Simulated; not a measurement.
# InAs: B on a In site, part 2 of 3

What does B on a In site do to the electrons of InAs (P6_3mc host)? The defect is relaxed in a supercell and its densities are compared with the perfect crystal's.

DFT PBE, scalar-relativistic, plane waves, PAW. The steps go on from the part before.

### Step 3. Relaxing the defect cell


Changes to input.yaml since step 2:

```diff
@@ -6,3 +6,3 @@
   atoms:
-    - { symbol: In, position: [0.416961, 0.083627, 0.0] }
+    - { symbol: B, position: [0.4170226963, 0.0819784808, 0.003117697], spin: 0.5 }
     - { symbol: In, position: [0.916961, 0.583627, 0.0] }
@@ -30,3 +30,3 @@
     - { symbol: In, position: [0.000294, 0.833628, 0.833333] }
-    - { symbol: As, position: [0.604123, 0.270789, 0.0] }
+    - { symbol: As, position: [0.6036912423, 0.2688482487, 0.0012459456], spin: 0.5 }
     - { symbol: As, position: [0.104123, 0.770789, 0.0] }
@@ -43,4 +43,4 @@
     - { symbol: As, position: [0.020789, 0.354123, 0.0] }
-    - { symbol: As, position: [0.520789, 0.854123, 0.0] }
-    - { symbol: As, position: [0.354122, 0.187456, 0.166667] }
+    - { symbol: As, position: [0.5221462212, 0.8526470886, 0.0019964578], spin: 0.5 }
+    - { symbol: As, position: [0.3460681376, 0.1842799758, 0.1638913662], spin: 0.5 }
     - { symbol: As, position: [0.854122, 0.687456, 0.166667] }
@@ -53,3 +53,5 @@
     - { symbol: As, position: [0.687456, 0.52079, 0.833333] }
-    - { symbol: As, position: [0.187456, 0.02079, 0.833333] }
+    - { symbol: As, position: [0.1951404102, 0.0242278097, 0.8367070358], spin: 0.5 }
+magnetization:
+  spin_polarized: true
 basis:
@@ -67,5 +69,10 @@
   stress: false
-  eigenvalues: true
+  eigenvalues: false
   bader: false
-  write_density: true
+  write_density: false
   volumetric_format: npy
+  populations: true
+relax:
+  adjacent_minimum: "off"
+  max_steps: 30
+  f_tol: 0.05
```

Run with:

```sh
$ dft run input.yaml --threads 8 --pin off --max-ram 16384MiB --backend cpu --events-out ev --progress --plain --runs-dir out
```

What it wrote:

```text
settings of this run that can trade accuracy for cost: output.eigenvalues: false. Do not mix this run's numbers with those of runs without the same settings; the input reference describes each key
Warning: RAYON_NUM_THREADS=8 ignored (pool sized by the plan → 8); use --threads N
Engine: dft, aarch64-unknown-linux-gnu
Pseudopotentials: kind: paw
Pseudopotential: B, paw, valence charge 3, recommended cutoff 420 eV (normal), B.paw
Pseudopotential: In, paw, valence charge 13, recommended cutoff 420 eV (normal), In.paw
Pseudopotential: As, paw, valence charge 15, recommended cutoff 420 eV (normal), As.paw
Functional definition: PBE
  parameter kappa = 0.804
  parameter beta = 0.06672455060314922
  exchange = pbe_x(kappa = kappa, mu = beta*pi^2/3)
  correlation = pbe_c(beta = beta)
Crystal: 48 atoms, lattice volume = 1369.369 Å³
Basis set: ecut = 420 eV, 26801 PW (Γ), exchange–correlation on 144×144×200 points (8 copies of the dense FFT grid, shifted against one another)
Bands: 399, of which v1, the nominal top of the filled ones, is band 331 counted from 1 (330 counted from 0)
Symmetry: 1 space group operations
Space group: P1 (ITA 1), of the structure as read, at distance tolerance 1.1e-4 Å
Magnetic group: BNS 1.1 (UNI 1), of the structure as read, at distance tolerance 1.1e-4 Å
k-points: 1
Non-local potential: B, projectors of the file, l = 0: 2, l = 1: 2, l = 2: 1
Non-local potential: In, projectors of the file, l = 0: 2, l = 1: 2, l = 2: 2, l = 3: 2
Non-local potential: As, projectors of the file, l = 0: 2, l = 1: 2, l = 2: 3, l = 3: 1
PAW form: soft (Blöchl's): semilocal exchange-correlation on the pseudo side does not see the compensation charge
PAW one-centre angular grid: B, 110 points (default); XC on 64 Gauss nodes
PAW one-centre angular grid: In, 590 points (default); XC on 64 Gauss nodes
PAW one-centre angular grid: As, 590 points (default); XC on 64 Gauss nodes
Initial density: superposition of atomic densities (chi_scale 0.1, normalization cell)
Starting moments: Σ|m| = 2.5 μB on 5 of 48 sites
Initial wavefunctions: pseudopotential atomic-orbital guess
Functional: x = pbe(κ = 0.804, μ = 0.2195149727645171), c = pbe(β = 0.06672455060314922)
iter 1 solved again at ethr=2.98e-3 eV; its pass at ethr=3.10e-3 eV (dr2=1.97e1 eV) is discarded
SCF iter   1: F=—  HF=-245465.025009 eV  |F-HF|=—  |Δ(HF+E_count)|=         —  Δρ=1.81e-2 (↑1.81e-2 ↓1.78e-2)  dr2=1.97e1  dr2_m=1.26e0  M=0.898 μB ∫|m|=0.975 μB  β_m=0.30  ethr=2.98e-3  ⟨swp⟩=2.0  Hψ=4026  notcnv=0
preconditioner: auto → Kerker (q_TF=auto, 2.417 Å⁻¹)  [metal: Δε(μ)=0.029 eV  Ē_g=13.188 eV  σ=0.050 eV  W_gap=0.31  n_scr=316 (ndim 8)  ℏωp=20.6 eV  f_vac=0.030  D(μ)=49.20/eV (n_scr^D=364)]
spin=Collinear: Kerker preconditioning applied to the charge; magnetization (m = ρ↑ − ρ↓) channel mixes plain (no charge-response kernel on spin).
SCF iter   2: F=—  HF=-245462.576391 eV  |F-HF|=—  |Δ(HF+E_count)|=    2.45e0  Δρ=1.36e-2 (↑1.36e-2 ↓1.35e-2)  dr2=1.13e1  dr2_m=6.26e-1  M=0.743 μB ∫|m|=0.845 μB  β_m=0.30  ethr=2.98e-3  ⟨swp⟩=2.0  Hψ=814  notcnv=0
SCF iter   3: F=—  HF=-245460.104768 eV  |F-HF|=—  |Δ(HF+E_count)|=    2.47e0  Δρ=6.25e-3 (↑5.86e-3 ↓6.25e-3)  dr2=7.33e-1  dr2_m=3.10e-1  M=0.635 μB ∫|m|=0.745 μB  β_m=0.30  ethr=1.70e-3  ⟨swp⟩=4.5  Hψ=1360  notcnv=0
SCF iter   4: F=—  HF=-245459.948392 eV  |F-HF|=—  |Δ(HF+E_count)|=   1.56e-1  Δρ=4.06e-3 (↑3.68e-3 ↓4.06e-3)  dr2=2.25e-1  dr2_m=1.54e-1  M=0.605 μB ∫|m|=0.704 μB  β_m=0.30  ethr=1.11e-4  ⟨swp⟩=2.0  Hψ=1568  notcnv=0  defer=122
SCF iter   5: F=—  HF=-245460.022227 eV  |F-HF|=—  |Δ(HF+E_count)|=   7.38e-2  Δρ=2.90e-3 (↑2.72e-3 ↓2.90e-3)  dr2=9.89e-2  dr2_m=7.71e-2  M=0.580 μB ∫|m|=0.672 μB  β_m=0.30  ethr=3.40e-5  ⟨swp⟩=2.0  Hψ=1112  notcnv=0  defer=122
SCF iter   6: F=—  HF=-245460.094484 eV  |F-HF|=—  |Δ(HF+E_count)|=   7.23e-2  Δρ=1.91e-3 (↑1.91e-3 ↓1.76e-3)  dr2=1.33e-2  dr2_m=3.85e-2  M=0.559 μB ∫|m|=0.643 μB  β_m=0.30  ethr=1.49e-5  ⟨swp⟩=2.0  Hψ=1352  notcnv=0  defer=122
SCF iter   7: F=—  HF=-245460.095999 eV  |F-HF|=—  |Δ(HF+E_count)|=   1.52e-3  Δρ=1.36e-3 (↑1.36e-3 ↓1.27e-3)  dr2=6.47e-3  dr2_m=1.93e-2  M=0.541 μB ∫|m|=0.619 μB  β_m=0.30  ethr=2.01e-6  ⟨swp⟩=2.0  Hψ=1340  notcnv=0  defer=122
Mixer restart at iter 7: flushing history
spin-set hold released at iteration 7 (site moments contracting): the magnetisation degrees of freedom join the quasi-Newton model from the next iteration; the mixer history was flushed
SCF iter   8: F=—  HF=-245460.100260 eV  |F-HF|=—  |Δ(HF+E_count)|=   4.26e-3  Δρ=9.66e-4 (↑9.66e-4 ↓9.12e-4)  dr2=4.53e-3  dr2_m=9.77e-3  M=0.525 μB ∫|m|=0.599 μB  β_m=0.65  ethr=9.78e-7  ⟨swp⟩=2.0  Hψ=744  notcnv=0  defer=122
SCF iter   9: F=—  HF=-245460.108902 eV  |F-HF|=—  |Δ(HF+E_count)|=   8.64e-3  Δρ=1.19e-4 (↑1.07e-4 ↓1.19e-4)  dr2=9.43e-4  dr2_m=7.44e-5  M=0.465 μB ∫|m|=0.524 μB  β_m=0.65  ethr=6.84e-7  ⟨swp⟩=2.0  Hψ=870  notcnv=0  defer=122
SCF iter  10: F=—  HF=-245460.109710 eV  |F-HF|=—  |Δ(HF+E_count)|=   8.08e-4  Δρ=8.15e-5 (↑7.50e-5 ↓8.15e-5)  dr2=5.63e-4  dr2_m=3.19e-5  M=0.444 μB ∫|m|=0.499 μB  β_m=0.82  ethr=1.42e-7  ⟨swp⟩=2.0  Hψ=1357  notcnv=0  defer=122
SCF iter  11: F=—  HF=-245460.110686 eV  |F-HF|=—  |Δ(HF+E_count)|=   9.76e-4  Δρ=3.64e-5 (↑3.08e-5 ↓3.64e-5)  dr2=1.14e-4  dr2_m=5.27e-6  M=0.393 μB ∫|m|=0.440 μB  β_m=0.85  ethr=8.51e-8  ⟨swp⟩=2.0  Hψ=870  notcnv=0  defer=122
SCF iter  12: F=—  HF=-245460.110842 eV  |F-HF|=—  |Δ(HF+E_count)|=   1.57e-4  Δρ=2.22e-5 (↑2.04e-5 ↓2.22e-5)  dr2=1.13e-5  dr2_m=5.01e-6  M=0.352 μB ∫|m|=0.395 μB  β_m=0.93  ethr=1.73e-8  ⟨swp⟩=2.5  Hψ=1099  notcnv=0  defer=122
SCF iter  13: F=-245460.110870 eV  HF=-245460.110866 eV  |F-HF|=3.88e-6  |Δ(HF+E_count)|=   2.36e-5  Δρ=1.67e-5 (↑1.65e-5 ↓1.67e-5)  dr2=2.31e-6  dr2_m=3.37e-6  M=0.320 μB ∫|m|=0.359 μB  ethr=1.71e-9  ⟨swp⟩=3.0  Hψ=1647  notcnv=0
SCF 1 converged in 13 iterations: F = -245460.110870 eV  dr2 = 2.31e-6
relax step   1: F+E_penalty+E_count = -245460.11086986 eV  Δ(F+E_penalty+E_count) = +0.000e0 eV  max|allowed force component| = 1.816e0 eV/Å  Δτ_max = 0.0000 Å  (13 SCF iters, dr2 threshold 6.25e-5 eV, accepted)
[... 14 lines left out ...]
relax step   2: F+E_penalty+E_count = -245461.37964346 eV  Δ(F+E_penalty+E_count) = -1.269e0 eV  max|allowed force component| = 1.311e0 eV/Å  Δτ_max = 0.1989 Å  (7 SCF iters, dr2 threshold 1.00e-4 eV, accepted)
[... 13 lines left out ...]
relax step   3: F+E_penalty+E_count = -245462.19417589 eV  Δ(F+E_penalty+E_count) = -8.145e-1 eV  max|allowed force component| = 5.496e-1 eV/Å  Δτ_max = 0.1949 Å  (8 SCF iters, dr2 threshold 1.00e-4 eV, accepted)
[... 13 lines left out ...]
relax step   4: F+E_penalty+E_count = -245462.47194749 eV  Δ(F+E_penalty+E_count) = -2.778e-1 eV  max|allowed force component| = 2.928e-1 eV/Å  Δτ_max = 0.1941 Å  (8 SCF iters, dr2 threshold 5.31e-5 eV, accepted)
[... 11 lines left out ...]
relax step   5: F+E_penalty+E_count = -245462.51151724 eV  Δ(F+E_penalty+E_count) = -3.957e-2 eV  max|allowed force component| = 6.421e-2 eV/Å  Δτ_max = 0.0448 Å  (6 SCF iters, dr2 threshold 1.51e-5 eV, accepted)
[... 11 lines left out ...]
relax step   6: F+E_penalty+E_count = -245462.51443866 eV  Δ(F+E_penalty+E_count) = -2.921e-3 eV  max|allowed force component| = 1.418e-2 eV/Å  Δτ_max = 0.0141 Å  (7 SCF iters, accepted)
SCF converged after 7 iterations
Magnetization: 0.0005 μB (331.0003 up, 330.9997 down)
Absolute magnetization: 0.0006 μB (∫|ρ↑−ρ↓|, with the PAW one-centre terms)
Spin contamination: 0.0000 ħ² per cell (⟨S²⟩ above its minimum at these occupations)
Per-site moments (μB) at R_I (Å): [(2.557050458175273e-6, 0.8808944822126116), (3.477665377571275e-7, 1.0847635696674802), (2.691403740887937e-7, 1.095948965580161), (2.2446744933063291e-7, 1.099412055996575), (-2.1306630048617456e-7, 1.0992830019700752), (3.331621421617086e-7, 1.0841506489633699), (2.9626778592570977e-7, 1.0888620395835649), (2.908960095956971e-7, 1.0889999995601987), (-2.048330569205615e-7, 1.0993412719606097), (3.923867906714869e-7, 1.08409039545969), (2.997903513042602e-7, 1.0994247077045647), (2.7950012566222996e-7, 1.0962133061249626), (4.644465238078566e-7, 1.1013743964728528), (3.9387207383028104e-7, 1.0824068805153118), (3.215527438440248e-7, 1.093289441688273), (3.079564948607092e-7, 1.0867623551940293), (6.085072601704681e-7, 1.0876877527693858), (3.320240584743303e-7, 1.0877121702124841), (3.5116453581932974e-7, 1.0887693472663371), (3.749641442001139e-7, 1.0887277793361714), (5.99116655982045e-7, 1.0875447382978862), (3.305376489769305e-7, 1.0877312257199228), (2.259170639068992e-7, 1.0867521663320139), (4.251715661443639e-7, 1.0935076412696907), (9.355950994701019e-6, 0.8920458003875072), (1.276833628270308e-5, 1.0824068805153118), (1.600302853436035e-5, 1.0962031322116859), (1.5106353085328164e-5, 1.0867623551940293), (1.559686277524964e-5, 1.0876877527693858), (1.40396710654929e-5, 1.0877121702124841), (1.6305141309431483e-5, 1.0887693472663371), (1.623230005726381e-5, 1.0887277793361714), (1.5662082267405802e-5, 1.0875447382978862), (1.4051174903991553e-5, 1.0877312257199228), (1.55309857895042e-5, 1.0867521663320139), (1.5621319099734614e-5, 1.0962045800167262), (1.287051827652725e-5, 1.0847635696674802), (6.033025771503302e-6, 0.8808944822126116), (7.165814036794177e-6, 0.9049178425574511), (1.0515384497390722e-5, 1.095948965580161), (1.3200290800256519e-5, 1.0841506489633699), (1.1775835139931937e-5, 1.0953042665580504), (1.178234175735804e-5, 1.0889999995601987), (1.138982748653649e-5, 1.0888620395835649), (1.314426464951354e-5, 1.08409039545969), (1.1498967999561195e-5, 1.0954077902327553), (1.1013703208364346e-5, 1.0962133061249626), (6.83945692768677e-6, 0.9061836622590197)]
Free energy (F): -245462.514439 eV
Harris-Foulkes:  -245462.514439 eV  (|F-HF|=2.62e-9)
Internal energy: -245462.475414 eV  (E = F + TS)
E sigma→0 (E₀):  -245462.494926 eV
Entropy (-TS):   -0.039024 eV (-0.813 meV/atom)
Fermi energy:    7.271371 eV
--- Per-component energies (eV) ---
  E_band       = -7784.676048
  E_kinetic    = 8093.324766
  E_local      = -78676.633550  (includes V_loc(G=0)·N_el)
  E_nonlocal   = -7640.089396
  E_hartree    = 38031.800960
  E_xc         = -6875.010669
  E_vxc        = -4210.209109  (∫ρ·V_xc dr)
  E_paw        = -139688.177223  (= ΣΔE_a)
  E_vpaw       = -1414.672003  (= ΣTr[D̂ρ^β])
  E_aug_tail   = 0.000792  (compensation charges beyond the density's cutoff)
  E_ewald      = -58707.691093
  E_smearing   = -0.039024  (= −TS)
  E_closure    = 0.000000  (closes the sum)
  Σ components = -245462.514439   (vs F -245462.514439, Δ=0.00e0)
--- Forces (eV/Å), atoms counted from 1 ---
  atom   1  B     -0.00412784    -0.00421117     0.00252389
  atom   2  In    -0.01033438     0.00385029    -0.00106598
  atom   3  In    -0.00282176    -0.00039692     0.00148326
  atom   4  In    -0.00886180     0.00180094     0.00110661
  atom   5  In    -0.00561613     0.00066683     0.00147208
  atom   6  In    -0.01071054     0.00582987    -0.00063591
  atom   7  In    -0.00216518     0.00849501     0.00286802
  atom   8  In    -0.01036357    -0.00334841     0.00226201
  atom   9  In    -0.00276993     0.00640411    -0.00132567
  atom  10  In    -0.01043571     0.00492494    -0.00079890
  atom  11  In    -0.00939720     0.00781647     0.00152854
  atom  12  In    -0.00475602     0.00329509     0.00042525
  atom  13  In     0.00847361    -0.00364906    -0.00501007
  atom  14  In     0.00366834    -0.00084888     0.00897179
  atom  15  In     0.00351716    -0.00787218     0.00477308
  atom  16  In     0.00880033    -0.00279156    -0.00164192
  atom  17  In     0.00826880    -0.00749030    -0.00907946
  atom  18  In     0.00681021    -0.00688894     0.00734652
  atom  19  In     0.00859937    -0.00936461    -0.00040941
  atom  20  In     0.01223641    -0.00211984    -0.00265839
  atom  21  In     0.00957508    -0.00281531    -0.00650778
  atom  22  In     0.01014258    -0.00204795     0.00913612
  atom  23  In     0.00613787    -0.00003865    -0.00202850
  atom  24  In     0.00790341     0.00204906    -0.00146644
  atom  25  As    -0.00132203    -0.01212939    -0.01154748
  atom  26  As    -0.00039088     0.00051007    -0.00237491
  atom  27  As    -0.00539956     0.00447588    -0.00031008
  atom  28  As    -0.00157392    -0.00015390    -0.00288434
  atom  29  As    -0.00662943     0.00379365    -0.00036790
  atom  30  As    -0.00245446     0.00318440     0.00117665
  atom  31  As    -0.00746296     0.00390459    -0.00213317
  atom  32  As    -0.00781049     0.00274312    -0.00246951
  atom  33  As    -0.00240698     0.00378099     0.00335064
  atom  34  As    -0.00238535     0.00136503     0.00139133
  atom  35  As    -0.00380140     0.00484782    -0.00528606
  atom  36  As    -0.00694502     0.00255681    -0.00134771
  atom  37  As     0.00910415    -0.00237923    -0.00564009
  atom  38  As     0.01109881    -0.00419230     0.00427445
  atom  39  As    -0.00399145    -0.01098803    -0.00097445
  atom  40  As    -0.00344239     0.00175278    -0.00009660
  atom  41  As     0.00396479    -0.00081219     0.00292340
  atom  42  As     0.00009192    -0.00550804    -0.00265613
  atom  43  As     0.00270612     0.00214471     0.00125284
  atom  44  As    -0.00157219    -0.00275561     0.00157251
  atom  45  As     0.00400025    -0.00268717    -0.00011199
  atom  46  As     0.00556180    -0.00073864    -0.00685954
  atom  47  As    -0.00193920     0.00186001     0.00450546
  atom  48  As     0.01122125     0.01417846     0.01334613
  max |Σ_I F_I| component: 5.52e-6 eV/Å
--- Relaxed structure (6 steps of the walk, 6 accepted, 0 SCFs on fresh bases) ---
  F+E_penalty+E_count = -245462.51443866 eV   max|allowed force component| = 1.418e-2 eV/Å
  atoms:
    - { symbol: B, position: [0.4233116122890984, 0.08255590318260411, 0.0003328199609689275] }
    - { symbol: In, position: [0.9113376731714793, 0.5773744285777901, 0.0001890245498011034] }
    - { symbol: In, position: [0.7452729245721641, 0.9176613593380696, 0.16280474230269082] }
    - { symbol: In, position: [0.25201891338225996, 0.403234946756967, 0.15673639923044405] }
    - { symbol: In, position: [0.08219640150875526, 0.7467525300347031, 0.3288505031547812] }
    - { symbol: In, position: [0.5829353234202479, 0.24225601528662324, 0.32360259579473094] }
    - { symbol: In, position: [0.41984468350169846, 0.5790767333434942, 0.4980649892615846] }
    - { symbol: In, position: [0.9219543837683781, 0.08119000863094064, 0.5023523015972963] }
    - { symbol: In, position: [0.7534581660960176, 0.41813413557278256, 0.6715882301970011] }
    - { symbol: In, position: [0.25956997619257866, 0.9188272966003028, 0.6768146657282519] }
    - { symbol: In, position: [0.09549338641283983, 0.24663233703909787, 0.8436475267399299] }
    - { symbol: In, position: [0.5826423573946138, 0.7550979454331062, 0.8375984902704607] }
    - { symbol: In, position: [0.815298218114041, 0.16102135399340173, 7.558883584640741e-5] }
    - { symbol: In, position: [0.33666955122453135, 0.6852646255862097, 8.039830569075979e-5] }
    - { symbol: In, position: [0.17539451587244662, 0.005537329446069496, 0.15874440682691776] }
    - { symbol: In, position: [0.6537766724497761, 0.49096001975910186, 0.16189598630507981] }
    - { symbol: In, position: [0.49555678730429276, 0.8360569313755735, 0.33271229152105536] }
    - { symbol: In, position: [0.0005701363654336644, 0.33707283937855753, 0.33126278739382176] }
    - { symbol: In, position: [0.8349202838436833, 0.672529798388459, 0.5012478248350336] }
    - { symbol: In, position: [0.3337841145209156, 0.17143581472065766, 0.4989221028997725] }
    - { symbol: In, position: [0.1628653231643343, 0.5033942280526301, 0.6674109492412414] }
    - { symbol: In, position: [0.6694130213839022, 0.005938554485314527, 0.6688996842965109] }
    - { symbol: In, position: [0.49177636176651074, 0.3290245092775243, 0.8383080589077833] }
    - { symbol: In, position: [0.016711180938932264, 0.846904642413341, 0.8413377862079634] }
    - { symbol: As, position: [0.5712814538769614, 0.23944719371301995, 0.00027450743536835964] }
    - { symbol: As, position: [0.09813870339845504, 0.7634686698951372, 4.496747988427807e-5] }
    - { symbol: As, position: [0.9431320132989869, 0.1008431009954942, 0.16742955081034297] }
    - { symbol: As, position: [0.43088241299371766, 0.6052675484684483, 0.1625980732356209] }
    - { symbol: As, position: [0.2660216895222213, 0.9402560694244921, 0.32865257401388226] }
    - { symbol: As, position: [0.7708831924692776, 0.43776533313993526, 0.333510887281387] }
    - { symbol: As, position: [0.6037964421474238, 0.7723699445116093, 0.5006559765513302] }
    - { symbol: As, position: [0.10323732372076819, 0.2717866781619003, 0.4995630678923083] }
    - { symbol: As, position: [0.9374220330393257, 0.6116045911759436, 0.671542239724608] }
    - { symbol: As, position: [0.437454275825603, 0.10433097597758809, 0.6666746214295818] }
    - { symbol: As, position: [0.26827603433139224, 0.4428062188416537, 0.8375909047191346] }
    - { symbol: As, position: [0.7757968204092107, 0.9335424631470715, 0.8327671248268005] }
    - { symbol: As, position: [0.007326891369445948, 0.34561970626232197, 0.00013294106377770287] }
    - { symbol: As, position: [0.5068936625238434, 0.8969981958443677, 0.00017985355683594606] }
    - { symbol: As, position: [0.3672914514486678, 0.17005430914573783, 0.13670082454556115] }
    - { symbol: As, position: [0.8407652730091644, 0.6833484521463377, 0.16453888556819835] }
    - { symbol: As, position: [0.6888449310101838, 0.018543248304286497, 0.3342936407748912] }
    - { symbol: As, position: [0.19095383015470074, 0.5171209016662734, 0.32734588299307776] }
    - { symbol: As, position: [0.029976584418084345, 0.8546791789272132, 0.5042484882340764] }
    - { symbol: As, position: [0.5259171365183323, 0.35066806753945884, 0.4961254147130374] }
    - { symbol: As, position: [0.354727916882589, 0.6843928526195877, 0.6660330951918733] }
    - { symbol: As, position: [0.8638361530480625, 0.19004105746646885, 0.6730491150866775] }
    - { symbol: As, position: [0.67623320414148, 0.5189091965220954, 0.8358627871536511] }
    - { symbol: As, position: [0.23075630938316638, 0.03339836303023458, 0.863662923753434] }
--- Löwdin populations: 48 sites ---
  site symbol       q [e]    m [muB]
     0      B      3.3903     0.0000
     1     In     12.7327    -0.0000
     2     In     12.7335    -0.0000
     3     In     12.7354    -0.0000
     4     In     12.7184    -0.0000
     5     In     12.7337    -0.0000
     6     In     12.7270    -0.0000
     7     In     12.7271    -0.0000
     8     In     12.7184    -0.0000
     9     In     12.7337    -0.0000
    10     In     12.7354    -0.0000
    11     In     12.7335    -0.0000
    12     In     12.7462    -0.0000
    13     In     12.7466    -0.0000
    14     In     12.7419    -0.0000
    15     In     12.7427    -0.0000
    16     In     12.7279    -0.0000
    17     In     12.7268    -0.0000
    18     In     12.7248    -0.0000
    19     In     12.7247    -0.0000
    20     In     12.7278    -0.0000
    21     In     12.7268    -0.0000
    22     In     12.7428    -0.0000
    23     In     12.7418    -0.0000
    24     As     15.0294     0.0000
    25     As     15.2396     0.0000
    26     As     15.2329     0.0000
    27     As     15.2358     0.0000
    28     As     15.2359     0.0000
    29     As     15.2369     0.0000
    30     As     15.2368     0.0000
    31     As     15.2368     0.0000
    32     As     15.2358     0.0000
    33     As     15.2369     0.0000
    34     As     15.2358     0.0000
    35     As     15.2328     0.0000
    36     As     15.2329     0.0000
    37     As     15.0148     0.0000
    38     As     15.0406     0.0000
    39     As     15.2375     0.0000
    40     As     15.2401     0.0000
    41     As     15.2401     0.0000
    42     As     15.2442     0.0000
    43     As     15.2442     0.0000
    44     As     15.2401     0.0000
    45     As     15.2402     0.0000
    46     As     15.2375     0.0000
    47     As     15.0414     0.0000
  spilling = 0.001330 (of n_electrons = 662.000000)
settings of this run that can trade accuracy for cost: output.eigenvalues: false. Do not mix this run's numbers with those of runs without the same settings; the input reference describes each key
```

Run time: 2.4 min. Hardware: 8 threads of Arm Neoverse N1, shared host; peak memory 3 GiB.

```tsv
step	energy from step 1 (eV)	largest force component (eV/Å)
1	0.000	1.816
2	-1.269	1.311
3	-2.083	0.550
4	-2.361	0.293
5	-2.401	0.064
6	-2.404	0.014
```

[end of part 2 of 3]
